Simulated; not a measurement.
# C2H5ClSi: single points with varied inputs

How do the results and run time of C2H5ClSi respond when the settings are drawn wide?

Method: the settings change from run to run; program: unnamed code, Gaussian basis.

## Step 1: The geometry

The geometry comes from an earlier relaxation with PBE0-D4 in a triple-zeta def2 set; it is a stationary point, not always the lowest conformer.

SMILES `ClC1C[SiH2]1`, 9 atoms, charge 0, spin multiplicity 1.

Atoms are counted from 1 here; the program's logs count them from 0.

Bond lengths: Cl1–C2 1.761 Å, C2–C3 1.532 Å, C2–Si4 1.855 Å, C2–H5 1.084 Å, C3–Si4 1.853 Å, C3–H6 1.086 Å, C3–H7 1.085 Å, Si4–H8 1.475 Å, Si4–H9 1.478 Å. Angles: Cl1–C2–C3 117.2°, Cl1–C2–Si4 122.4°, Cl1–C2–H5 110.3°, C3–C2–Si4 65.5°, C3–C2–H5 115.4°, Si4–C2–H5 119.3°, C2–C3–Si4 65.7°, C2–C3–H6 115.0°, C2–C3–H7 116.2°, Si4–C3–H6 116.3°, Si4–C3–H7 122.5°, H6–C3–H7 113.0°, C2–Si4–C3 48.8°, C2–Si4–H8 118.2°, C2–Si4–H9 119.0°, C3–Si4–H8 118.0°, C3–Si4–H9 120.5°, H8–Si4–H9 115.9°.

## Step 2: PBE/def2-SVPD

This run has coordinates scaled by 1.25, a grid of angular degree 47, finite nuclei, a point charge of 0.50 e beside it, D3(BJ) with three-body dispersion, the search for lower states set to light.

Input file in.yaml:

```yaml
crystal:
  periodic: [false, false, false]
  atoms:
    - {symbol: Cl, position_ang: [-0.762778, -0.520810, -2.817875]}
    - {symbol: C, position_ang: [-0.553266, 0.466859, -0.862325]}
    - {symbol: C, position_ang: [1.162973, 0.381329, -0.017842]}
    - {symbol: Si, position_ang: [-0.521900, -0.718857, 1.129873]}
    - {symbol: H, position_ang: [-1.124546, 1.695807, -0.893067]}
    - {symbol: H, position_ang: [2.074069, -0.402829, -0.647730]}
    - {symbol: H, position_ang: [1.682181, 1.561093, 0.405117]}
    - {symbol: H, position_ang: [-0.566017, -2.560183, 1.048354]}
    - {symbol: H, position_ang: [-1.279839, 0.039718, 2.634120]}
basis:
  gaussian: {orbitals: def2-SVPD, final_grid: {core_spheres: 20, valence_spheres: 16, degree: 47}, nuclear_model: gaussian, point_charges: [{charge: 0.50, position_ang: [5.384, 0.734, -0.162]}]}
hamiltonian: {xc: {name: PBE}, dispersion: d3bjatm}
scf: {lower_state_search: light}
output: {forces: true}
```

Launch:

```
$ dft run in.yaml --threads 2 --pin off --events-out ev --progress --plain --max-ram 4352MiB
```

Log:

```text
Functional definition: PBE
  name "PBE"
  cite "Perdew, Burke & Ernzerhof, Phys. Rev. Lett. 77, 3865 (1996) doi:10.1103/PhysRevLett.77.3865"
  parent pbe
  parameter kappa = 0.804
  parameter beta = 0.06672455060314922
  exchange = pbe_x(kappa = kappa, mu = beta*pi^2/3)
  correlation = pbe_c(beta = beta)
1162 factors; their error is unknown
mean field evaluation 1: about -22521.5407 eV, gradient 4.5e1 eV
mean field evaluation 2: about -22453.9879 eV, gradient 1.3e2 eV
mean field evaluation 4: about -22525.1060 eV, gradient 3.0e1 eV
mean field evaluation 8: about -22527.8571 eV, gradient 2.9e-1 eV
mean field evaluation 16: about -22527.8014 eV, gradient 5.5e-4 eV
mean field -22527.80135799 eV, -827.8814300138 hartree, gradient 5.3e-5 eV, S^2 0.000000; 0 other end points of the search recorded, 0 dependent functions left out
the calculation of the forces begins
reference -22527.80141059 eV, -827.8814319469 hartree; 24, 24 occupied and 107, 107 virtual orbitals, 1162 factors
Total energy: -22528.01951896 eV, -827.8894472816 hartree
Atom 0 at    -0.762778    -0.520810    -2.817875 Å, force     0.384598     1.426968     2.746008 eV/Å
Atom 1 at    -0.553266     0.466859    -0.862325 Å, force     0.996480     0.792745     1.579962 eV/Å
Atom 2 at     1.162973     0.381329    -0.017842 Å, force    -0.471995     0.052397    -0.857437 eV/Å
Atom 3 at    -0.521900    -0.718857     1.129873 Å, force     0.587213     0.896472    -1.719234 eV/Å
Atom 4 at    -1.124546     1.695807    -0.893067 Å, force     1.767100    -3.686282    -0.154249 eV/Å
Atom 5 at     2.074069    -0.402829    -0.647730 Å, force    -2.863818     2.322532     1.861151 eV/Å
Atom 6 at     1.682181     1.561093     0.405117 Å, force    -1.630907    -3.482998    -1.333452 eV/Å
Atom 7 at    -0.566017    -2.560183     1.048354 Å, force     0.109441     2.811697     0.146570 eV/Å
Atom 8 at    -1.279839     0.039718     2.634120 Å, force     1.137166    -1.132351    -2.256469 eV/Å
Dipole moment:    -0.105071     0.073730     0.743301 e Å
```

Run time: 1.9 s. Hardware: 2 threads of Intel Xeon 6975P-C, shared host.

Largest force 4.130 eV/Å, dipole 3.62 D.

## Step 3: wB97X/aug-cc-pVTZ

Input file in.yaml:

```yaml
crystal:
  periodic: [false, false, false]
  atoms:
    - {symbol: Cl, position_ang: [-0.610223, -0.416648, -2.254300]}
    - {symbol: C, position_ang: [-0.442613, 0.373488, -0.689860]}
    - {symbol: C, position_ang: [0.930378, 0.305063, -0.014273]}
    - {symbol: Si, position_ang: [-0.417520, -0.575086, 0.903898]}
    - {symbol: H, position_ang: [-0.899637, 1.356646, -0.714453]}
    - {symbol: H, position_ang: [1.659255, -0.322263, -0.518184]}
    - {symbol: H, position_ang: [1.345745, 1.248875, 0.324094]}
    - {symbol: H, position_ang: [-0.452814, -2.048147, 0.838683]}
    - {symbol: H, position_ang: [-1.023871, 0.031775, 2.107296]}
basis:
  gaussian: {orbitals: aug-cc-pVTZ}
hamiltonian: {xc: {name: wB97X}}
```

Launched as before.

Log:

```text
Functional definition: wB97X
  name "wB97X"
  cite "Chai & Head-Gordon, J. Chem. Phys. 128, 084106 (2008) doi:10.1063/1.2834918"
  cite "Becke, J. Chem. Phys. 107, 8554 (1997) doi:10.1063/1.475007"
  parameter omega = 0.3/bohr
  parameter cx = 0.157706
  parameter cx1 = 0.726479
  parameter cx2 = 1.04760
  parameter cx3 = -5.70635
  parameter cx4 = 13.2794
  parameter css1 = -4.33879
  parameter css2 = 18.2308
  parameter css3 = -31.7430
  parameter css4 = 17.2901
  parameter cos1 = 2.37031
  parameter cos2 = -11.3995
  parameter cos3 = 6.58405
  parameter cos4 = -3.78132
  # The coefficients of nought are those of the uniform gas.
  exchange = spin_sum(e_x_unif_sr(omega)*poly(b97_u_x, 1 - cx, cx1, cx2, cx3, cx4)) + cx*exact_x_sr(omega)
      + exact_x_lr(omega)
  correlation = spin_sum(e_c_pw_same_spin*poly(b97_u_same, 1, css1, css2, css3, css4))
      + integral(e_c_pw_opposite_spin*poly(b97_u_opposite, 1, cos1, cos2, cos3, cos4))
1404 factors; their error is unknown
498 factors; integrals over basis functions are off by at most 2.5e-5 eV
mean field evaluation 1: about -22550.8795 eV, gradient 4.3e1 eV
mean field evaluation 2: about -22551.6922 eV, gradient 3.9e1 eV
mean field evaluation 4: about -22555.4257 eV, gradient 1.8e0 eV
mean field evaluation 8: about -22555.4324 eV, gradient 8.9e-2 eV
mean field evaluation 16: about -22555.4505 eV, gradient 7.7e-5 eV
mean field -22555.45048669 eV, -828.8975167526 hartree, gradient 8.0e-5 eV, S^2 0.000000; 0 other end points of the search recorded, 0 dependent functions left out
reference -22555.45043286 eV, -828.8975147742 hartree; 24, 24 occupied and 283, 283 virtual orbitals, 1404 factors
Total energy: -22555.45043286 eV, -828.8975147742 hartree
```

Wall time 9 s (2 threads of Intel Xeon 6975P-C, shared host); peak memory 1 GiB.

## Step 4: wPBEh/cc-pVTZ-DK

This run has charge +1, multiplicity 2, restricted open-shell orbitals.

Edit in.yaml of step 3 so:

```diff
@@ -13,3 +13,5 @@
 basis:
-  gaussian: {orbitals: aug-cc-pVTZ}
-hamiltonian: {xc: {name: wB97X}}
+  gaussian: {orbitals: cc-pVTZ-DK}
+total_charge: 1
+magnetization: {spin_polarized: false, initial_magnetization: 1}
+hamiltonian: {xc: {name: wPBEh}}
```

The command is unchanged.

Log:

```text
Functional definition: wPBEh
  name "wPBEh"
  cite "Heyd, Scuseria & Ernzerhof, J. Chem. Phys. 118, 8207 (2003) doi:10.1063/1.1564060"
  cite "Krukau, Vydrov, Izmaylov & Scuseria, J. Chem. Phys. 125, 224106 (2006) doi:10.1063/1.2404663"
  cite "Heyd & Scuseria, J. Chem. Phys. 120, 7274 (2004) doi:10.1063/1.1668634"
  cite "Ernzerhof & Perdew, J. Chem. Phys. 109, 3313 (1998) doi:10.1063/1.476928"
  cite "Perdew, Burke & Ernzerhof, Phys. Rev. Lett. 77, 3865 (1996) doi:10.1103/PhysRevLett.77.3865"
  parent pbe
  parameter a = 0.25
  parameter omega = 0.11/bohr
  exchange = wpbe_x - a*pbe_x_sr(omega) + a*exact_x_sr(omega)
  correlation = pbe_c
1239 factors; their error is unknown
106 factors; integrals over basis functions are off by at most 4.8e-7 eV
mean field evaluation 1: about -22577.9498 eV, gradient 8.0e1 eV
mean field evaluation 2: about -22537.7127 eV, gradient 1.3e2 eV
mean field evaluation 4: about -22593.7247 eV, gradient 9.0e0 eV
mean field evaluation 8: about -22594.0024 eV, gradient 3.8e-1 eV
mean field evaluation 16: about -22594.1074 eV, gradient 8.7e-4 eV
mean field evaluation 32: about -22594.0812 eV, gradient 2.7e0 eV
mean field -22594.10741733 eV, -830.3181327508 hartree, gradient 3.0e-5 eV, S^2 0.750000; 3 other end points of the search recorded, 0 dependent functions left out
reference -22594.10745661 eV, -830.3181341945 hartree; 24, 23 occupied and 174, 175 virtual orbitals, 1239 factors
Total energy: -22594.10745661 eV, -830.3181341945 hartree
Relativity: scalar
```

Wall time 7.5 s (2 threads of Intel Xeon 6975P-C, shared host); peak memory 0.74 GiB.

## Step 5: SVWN5/x2c-TZVPPall

Options: atoms shaken by 0.08 Å.

Input file in.yaml:

```yaml
crystal:
  periodic: [false, false, false]
  atoms:
    - {symbol: Cl, position_ang: [-0.492182, -0.436366, -2.229042]}
    - {symbol: C, position_ang: [-0.450728, 0.446349, -0.655044]}
    - {symbol: C, position_ang: [0.963804, 0.276546, -0.091022]}
    - {symbol: Si, position_ang: [-0.412085, -0.514038, 1.057373]}
    - {symbol: H, position_ang: [-0.880657, 1.399442, -0.771774]}
    - {symbol: H, position_ang: [1.649594, -0.292097, -0.555132]}
    - {symbol: H, position_ang: [1.279077, 1.298522, 0.184952]}
    - {symbol: H, position_ang: [-0.324476, -1.993825, 0.741568]}
    - {symbol: H, position_ang: [-0.965471, 0.162262, 2.022686]}
basis:
  gaussian: {orbitals: x2c-TZVPPall}
hamiltonian: {xc: {name: SVWN5}}
output: {forces: true}
```

Launched as before.

Log:

```text
Functional definition: SVWN5
  name "SVWN5"
  cite "Dirac, Proc. Camb. Phil. Soc. 26, 376 (1930) doi:10.1017/S0305004100016108"
  cite "Slater, Phys. Rev. 81, 385 (1951) doi:10.1103/PhysRev.81.385"
  cite "Vosko, Wilk & Nusair, Can. J. Phys. 58, 1200 (1980) doi:10.1139/p80-159"
  exchange = slater_x
  correlation = vwn5_c
1254 factors; their error is unknown
mean field evaluation 1: about -22502.7825 eV, gradient 7.9e1 eV
mean field evaluation 2: about -22385.9802 eV, gradient 1.8e2 eV
mean field evaluation 4: about -22517.4020 eV, gradient 1.9e1 eV
mean field evaluation 8: about -22518.2961 eV, gradient 1.6e-1 eV
mean field evaluation 16: about -22518.2672 eV, gradient 8.0e-3 eV
mean field -22518.26723271 eV, -827.5310573722 hartree, gradient 3.3e-5 eV, S^2 0.000000; 0 other end points of the search recorded, 0 dependent functions left out
the calculation of the forces begins
reference -22518.26726873 eV, -827.5310586959 hartree; 24, 24 occupied and 192, 192 virtual orbitals, 1254 factors
Total energy: -22518.26726873 eV, -827.5310586959 hartree
Relativity: scalar
Atom 0 at    -0.492182    -0.436366    -2.229042 Å, force    -0.635879     0.227139     0.523000 eV/Å
Atom 1 at    -0.450728     0.446349    -0.655044 Å, force     1.823658    -3.507154    -0.024702 eV/Å
Atom 2 at     0.963804     0.276546    -0.091022 Å, force    -4.408120     3.813609     3.105079 eV/Å
Atom 3 at    -0.412085    -0.514038     1.057373 Å, force     3.138778    -1.937437    -6.396748 eV/Å
Atom 4 at    -0.880657     1.399442    -0.771774 Å, force    -0.438413     1.419750    -0.018970 eV/Å
Atom 5 at     1.649594    -0.292097    -0.555132 Å, force     2.324582    -2.223538    -1.780560 eV/Å
Atom 6 at     1.279077     1.298522     0.184952 Å, force     0.542648    -0.439073     0.225232 eV/Å
Atom 7 at    -0.324476    -1.993825     0.741568 Å, force    -0.423094     0.459686     0.549636 eV/Å
Atom 8 at    -0.965471     0.162262     2.022686 Å, force    -1.924160     2.187018     3.818034 eV/Å
Dipole moment:     0.033541     0.145271     0.493116 e Å
```

Run time: 1.4 s. Hardware: 2 threads of Intel Xeon 6975P-C, shared host.

Largest force 7.384 eV/Å, dipole 2.47 D.

## Step 6: B3LYP/cc-pVDZ

Set apart from the defaults: atoms shaken by 0.03 Å, D3(BJ) dispersion.

Input file in.yaml:

```yaml
crystal:
  periodic: [false, false, false]
  atoms:
    - {symbol: Cl, position_ang: [-0.669542, -0.428118, -2.238565]}
    - {symbol: C, position_ang: [-0.382496, 0.408507, -0.761900]}
    - {symbol: C, position_ang: [0.886004, 0.289548, -0.003516]}
    - {symbol: Si, position_ang: [-0.404106, -0.556921, 0.859859]}
    - {symbol: H, position_ang: [-0.917950, 1.347355, -0.695873]}
    - {symbol: H, position_ang: [1.631118, -0.303154, -0.533310]}
    - {symbol: H, position_ang: [1.363083, 1.231477, 0.305201]}
    - {symbol: H, position_ang: [-0.462124, -2.082004, 0.846146]}
    - {symbol: H, position_ang: [-1.066499, 0.034581, 2.117399]}
basis:
  gaussian: {orbitals: cc-pVDZ}
hamiltonian: {xc: {name: B3LYP}, dispersion: d3bj}
output: {forces: true}
```

Launched as before.

Log:

```text
Functional definition: B3LYP
  name "B3LYP"
  cite "Stephens, Devlin, Chabalowski & Frisch, J. Phys. Chem. 98, 11623 (1994) doi:10.1021/j100096a001"
  cite "Becke, Phys. Rev. A 38, 3098 (1988) doi:10.1103/PhysRevA.38.3098"
  cite "Lee, Yang & Parr, Phys. Rev. B 37, 785 (1988) doi:10.1103/PhysRevB.37.785"
  cite "Vosko, Wilk & Nusair, Can. J. Phys. 58, 1200 (1980) doi:10.1139/p80-159"
  parameter a0 = 0.2
  parameter ax = 0.72
  parameter ac = 0.81
  exchange = (1 - a0 - ax)*slater_x + ax*b88_x + a0*exact_x
  correlation = (1 - ac)*vwn_rpa_c + ac*lyp_c
855 factors; integrals over basis functions are off by at most 1.1e-3 eV
mean field evaluation 1: about -22548.0553 eV, gradient 5.2e1 eV
mean field evaluation 2: about -22535.8809 eV, gradient 8.2e1 eV
mean field evaluation 4: about -22554.8804 eV, gradient 4.9e0 eV
mean field evaluation 8: about -22555.0897 eV, gradient 1.8e-1 eV
mean field evaluation 16: about -22555.0898 eV, gradient 3.2e-5 eV
mean field -22555.08978521 eV, -828.8842612176 hartree, gradient 3.1e-5 eV, S^2 0.000000; 0 other end points of the search recorded, 0 dependent functions left out
the calculation of the forces begins
reference -22555.09002707 eV, -828.8842701058 hartree; 24, 24 occupied and 65, 65 virtual orbitals, 855 factors
Total energy: -22555.46689670 eV, -828.8981198091 hartree
Atom 0 at    -0.669542    -0.428118    -2.238565 Å, force     0.077768    -0.546649    -1.500092 eV/Å
Atom 1 at    -0.382496     0.408507    -0.761900 Å, force    -1.690012     0.177957     1.308371 eV/Å
Atom 2 at     0.886004     0.289548    -0.003516 Å, force     3.198034     1.314673    -0.988616 eV/Å
Atom 3 at    -0.404106    -0.556921     0.859859 Å, force    -2.132512    -1.526364     2.081035 eV/Å
Atom 4 at    -0.917950     1.347355    -0.695873 Å, force    -0.021884     0.461319    -0.231598 eV/Å
Atom 5 at     1.631118    -0.303154    -0.533310 Å, force     0.228203    -0.345442     0.044618 eV/Å
Atom 6 at     1.363083     1.231477     0.305201 Å, force    -0.166293    -0.046694     0.128245 eV/Å
Atom 7 at    -0.462124    -2.082004     0.846146 Å, force     0.090458     0.709439    -0.125591 eV/Å
Atom 8 at    -1.066499     0.034581     2.117399 Å, force     0.416237    -0.198239    -0.716373 eV/Å
Dipole moment:     0.121695     0.138804     0.288559 e Å
```

Run time: 1.1 s. Hardware: 2 threads of Intel Xeon 6975P-C, shared host.

Largest force 3.596 eV/Å, dipole 1.65 D.

## Step 7: PBE/cc-pVTZ

Set apart from the defaults: charge +1, multiplicity 2, D3(BJ) dispersion, the search for lower states set to off.

Input file in.yaml:

```yaml
crystal:
  periodic: [false, false, false]
  atoms:
    - {symbol: Cl, position_ang: [-0.610223, -0.416648, -2.254300]}
    - {symbol: C, position_ang: [-0.442613, 0.373488, -0.689860]}
    - {symbol: C, position_ang: [0.930378, 0.305063, -0.014273]}
    - {symbol: Si, position_ang: [-0.417520, -0.575086, 0.903898]}
    - {symbol: H, position_ang: [-0.899637, 1.356646, -0.714453]}
    - {symbol: H, position_ang: [1.659255, -0.322263, -0.518184]}
    - {symbol: H, position_ang: [1.345745, 1.248875, 0.324094]}
    - {symbol: H, position_ang: [-0.452814, -2.048147, 0.838683]}
    - {symbol: H, position_ang: [-1.023871, 0.031775, 2.107296]}
basis:
  gaussian: {orbitals: cc-pVTZ}
total_charge: 1
magnetization: {spin_polarized: true, initial_magnetization: 1}
hamiltonian: {xc: {name: PBE}, dispersion: d3bj}
scf: {lower_state_search: off}
```

The command is unchanged.

Log:

```text
Functional definition: PBE
  name "PBE"
  cite "Perdew, Burke & Ernzerhof, Phys. Rev. Lett. 77, 3865 (1996) doi:10.1103/PhysRevLett.77.3865"
  parent pbe
  parameter kappa = 0.804
  parameter beta = 0.06672455060314922
  exchange = pbe_x(kappa = kappa, mu = beta*pi^2/3)
  correlation = pbe_c(beta = beta)
these checks for a lower state are left out or cut short: stability, starts, cluster_reference, orbital_swaps, neighbouring_geometries, increment
1176 factors; their error is unknown
mean field evaluation 1: about -22511.0628 eV, gradient 7.0e1 eV
mean field evaluation 2: about -22423.7314 eV, gradient 1.3e2 eV
mean field evaluation 4: about -22533.1829 eV, gradient 1.6e1 eV
mean field evaluation 8: about -22535.1275 eV, gradient 4.4e-1 eV
mean field evaluation 16: about -22535.0839 eV, gradient 4.6e-4 eV
mean field -22535.08392833 eV, -828.1490595378 hartree, gradient 9.8e-6 eV, S^2 0.751937; 0 other end points of the search recorded, 0 dependent functions left out
reference -22535.08396793 eV, -828.1490609929 hartree; 24, 23 occupied and 174, 175 virtual orbitals, 1176 factors
Total energy: -22535.29065557 eV, -828.1566566236 hartree
Checks for a lower state left out: stability, starts, cluster_reference, orbital_swaps, neighbouring_geometries, increment
```

It took 1.6 s on 2 threads of Intel Xeon 6975P-C, shared host.

⟨S²⟩ 0.752.

## Step 8: SPW92/def2-mTZVP

This run has charge +1, multiplicity 2, restricted open-shell orbitals, a point charge of 2.00 e beside it.

Edit in.yaml of step 7 so:

```diff
@@ -13,6 +13,6 @@
 basis:
-  gaussian: {orbitals: cc-pVTZ}
+  gaussian: {orbitals: def2-mTZVP, point_charges: [{charge: 2.00, position_ang: [6.445, -0.911, -0.470]}]}
 total_charge: 1
-magnetization: {spin_polarized: true, initial_magnetization: 1}
-hamiltonian: {xc: {name: PBE}, dispersion: d3bj}
-scf: {lower_state_search: off}
+magnetization: {spin_polarized: false, initial_magnetization: 1}
+hamiltonian: {xc: {name: SPW92}}
+output: {forces: true}
```

Launched as before.

Log:

```text
Functional definition: SPW92
  name "SPW92"
  cite "Dirac, Proc. Camb. Phil. Soc. 26, 376 (1930) doi:10.1017/S0305004100016108"
  cite "Slater, Phys. Rev. 81, 385 (1951) doi:10.1103/PhysRev.81.385"
  cite "Perdew & Wang, Phys. Rev. B 45, 13244 (1992) doi:10.1103/PhysRevB.45.13244"
  exchange = slater_x
  correlation = pw_c
1031 factors; their error is unknown
mean field evaluation 1: about -22422.1721 eV, gradient 1.1e2 eV
mean field evaluation 2: about -22326.5392 eV, gradient 1.8e2 eV
mean field evaluation 4: about -22434.6232 eV, gradient 6.0e1 eV
mean field evaluation 8: about -22449.7546 eV, gradient 2.3e0 eV
mean field evaluation 16: about -22449.7344 eV, gradient 5.3e-3 eV
mean field evaluation 32: about -22448.4373 eV, gradient 1.1e1 eV
mean field evaluation 64: about -22425.5633 eV, gradient 9.0e1 eV
mean field -22449.73442160 eV, -825.0125230173 hartree, gradient 1.8e-5 eV, S^2 0.750000; 5 other end points of the search recorded, 0 dependent functions left out
the calculation of the forces begins
reference -22449.73446040 eV, -825.0125244430 hartree; 24, 23 occupied and 73, 74 virtual orbitals, 1031 factors
Total energy: -22449.73446040 eV, -825.0125244430 hartree
Atom 0 at    -0.610223    -0.416648    -2.254300 Å, force    -0.333840     0.224844     1.246745 eV/Å
Atom 1 at    -0.442613     0.373488    -0.689860 Å, force     2.753387     0.772286    -2.914299 eV/Å
Atom 2 at     0.930378     0.305063    -0.014273 Å, force    -1.322814    -0.013223    -1.178107 eV/Å
Atom 3 at    -0.417520    -0.575086     0.903898 Å, force    -0.425137    -1.385850     2.583051 eV/Å
Atom 4 at    -0.899637     1.356646    -0.714453 Å, force    -0.826839     0.346408     0.355733 eV/Å
Atom 5 at     1.659255    -0.322263    -0.518184 Å, force    -0.000887    -0.466259    -0.181088 eV/Å
Atom 6 at     1.345745     1.248875     0.324094 Å, force    -0.255972     0.486677     0.485070 eV/Å
Atom 7 at    -0.452814    -2.048147     0.838683 Å, force     0.050435    -0.162183    -0.300569 eV/Å
Atom 8 at    -1.023871     0.031775     2.107296 Å, force    -0.186049     0.273520    -0.065339 eV/Å
Dipole moment:    -0.236106     0.162277     0.503625 e Å
```

Wall time 1.6 s (2 threads of Intel Xeon 6975P-C, shared host).

Largest force 4.083 eV/Å.

(Part 1 of 2 ends here.)
